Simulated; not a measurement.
## Molecular dynamics of TaNi3

Input:

```yaml
accuracy: low
crystal:
  lattice:
    - [0.0, 5.150447, 4.582262]
    - [4.275926, 0.0, 4.582262]
    - [4.275926, 5.150447, 0.0]
  atoms:
    - { symbol: Ta, position: [0.174861, 0.174861, 0.825139] }
    - { symbol: Ta, position: [0.325139, 0.325139, 0.174861] }
    - { symbol: Ni, position: [0.0907722, 0.5907722, 0.9092278] }
    - { symbol: Ni, position: [0.4092278, 0.9092278, 0.0907722] }
    - { symbol: Ni, position: [0.5457435, 0.296389, 0.703611] }
    - { symbol: Ni, position: [0.9542565, 0.203611, 0.296389] }
    - { symbol: Ni, position: [0.796389, 0.0457435, 0.9542565] }
    - { symbol: Ni, position: [0.203611, 0.9542565, 0.5457435] }
    - { symbol: Ta, position: [0.674861, 0.674861, 0.325139] }
    - { symbol: Ta, position: [0.825139, 0.825139, 0.674861] }
    - { symbol: Ni, position: [0.5907722, 0.0907722, 0.4092278] }
    - { symbol: Ni, position: [0.9092278, 0.4092278, 0.5907722] }
    - { symbol: Ni, position: [0.0457435, 0.796389, 0.203611] }
    - { symbol: Ni, position: [0.4542565, 0.703611, 0.796389] }
    - { symbol: Ni, position: [0.296389, 0.5457435, 0.4542565] }
    - { symbol: Ni, position: [0.703611, 0.4542565, 0.0457435] }
basis:
  ecutwfc: 420.0
kpoints:
  mp_grid: { grid: [3, 3, 3] }
hamiltonian:
  xc: pbe
scf:
  occupations: { method: fermi_dirac, width: 0.24 }
  lower_state_search: "off"
md:
  timestep: 2.25
  n_steps: 130
  ensemble: nvt_langevin
  temperature: 2800.0
  initial_velocities: maxwell_boltzmann
  seed: 547098
  friction: 0.02
```

Run as:

```bash
$ dft run input.yaml --threads 4 --pin off --max-ram 10240MiB --backend cpu --events-out ev --progress --plain --runs-dir out
```

It starts from an unrelaxed structure (largest force component 0.08 eV/Å).

Output, in part (step lines):

```
md step     0: t =     0.00 fs  T =  2625.0 K  F+E_penalty+E_count = -109812.49016900 eV  E_kin = 5.428920 eV  (8 SCF iters)
md step     1: t =     2.25 fs  T =  2354.6 K  F+E_penalty+E_count = -109812.45937421 eV  E_kin = 4.869646 eV  (8 SCF iters)
md step     2: t =     4.50 fs  T =  2223.2 K  F+E_penalty+E_count = -109812.37497045 eV  E_kin = 4.597993 eV  (8 SCF iters)
md step     3: t =     6.75 fs  T =  2024.9 K  F+E_penalty+E_count = -109812.24592159 eV  E_kin = 4.187750 eV  (8 SCF iters)
md step     4: t =     9.00 fs  T =  1997.2 K  F+E_penalty+E_count = -109812.08110788 eV  E_kin = 4.130482 eV  (8 SCF iters)
md step     5: t =    11.25 fs  T =  1869.1 K  F+E_penalty+E_count = -109811.87979956 eV  E_kin = 3.865578 eV  (6 SCF iters)
md step     6: t =    13.50 fs  T =  1904.7 K  F+E_penalty+E_count = -109811.64718227 eV  E_kin = 3.939196 eV  (7 SCF iters)
md step     7: t =    15.75 fs  T =  2302.1 K  F+E_penalty+E_count = -109811.36391320 eV  E_kin = 4.761181 eV  (7 SCF iters)
[... lines left out ...]
md step   129: t =   290.25 fs  T =  2633.1 K  F+E_penalty+E_count = -109808.01703911 eV  E_kin = 5.445697 eV  (7 SCF iters)
md step   130: t =   292.50 fs  T =  2683.5 K  F+E_penalty+E_count = -109808.30359363 eV  E_kin = 5.549931 eV  (9 SCF iters)
```

The steps, from the saved trajectory:

```tsv
time (fs)	T (K)	potential energy less start (eV)
0	2625	0.000
9	1997	0.409
18	2138	1.449
27	2484	3.103
36	1937	4.714
45	2347	5.449
54	2852	5.674
63	2910	5.582
72	3032	5.004
81	2648	4.650
90	2936	5.052
99	2904	6.402
108	1743	7.445
117	2166	7.122
126	2892	6.172
135	3323	5.221
144	2990	4.723
153	2690	4.950
162	2033	5.410
171	2556	5.208
180	2390	5.162
189	2591	5.355
198	2447	6.098
207	2039	7.027
216	1755	7.121
225	2890	5.994
234	2863	5.161
243	2803	4.869
252	2324	5.131
261	2359	5.813
270	1965	6.103
279	2084	5.646
288	2673	4.737
```

The run went to its last step. The mean temperature of the second half is 15 % below the set value. A run of 0.29 ps of so small a system gives no equilibrium averages. Spin polarisation was left off. Limits of this set-up: coarse k mesh, magnetic elements without spin, low accuracy level.

Mean squared displacements from the first frame to the last, about the centre of mass: Ta 0.11 Å², Ni 0.05 Å².

Last frame:

```xyz
16
Lattice="0.0000 5.1504 4.5823 4.2759 0.0000 4.5823 4.2759 5.1504 0.0000" Properties=species:S:1:pos:R:3
Ta 4.283 5.207 1.101
Ta 2.218 2.671 3.014
Ni 6.531 5.159 3.010
Ni 4.180 2.645 6.097
Ni 4.530 6.403 3.631
Ni 2.066 6.538 5.412
Ni 4.078 9.086 3.859
Ni 6.592 4.065 5.537
Ta 4.157 5.138 6.236
Ta 6.152 7.958 7.853
Ni 1.931 5.243 3.162
Ni 4.244 7.656 5.936
Ni 4.374 1.423 3.793
Ni 6.295 6.729 5.369
Ni 4.282 3.958 3.596
Ni 2.128 4.061 5.162
```

Run time: 24 min on 4 threads of AMD EPYC 7B13 (Zen 3), on a shared host, peak memory 1.6 GiB.
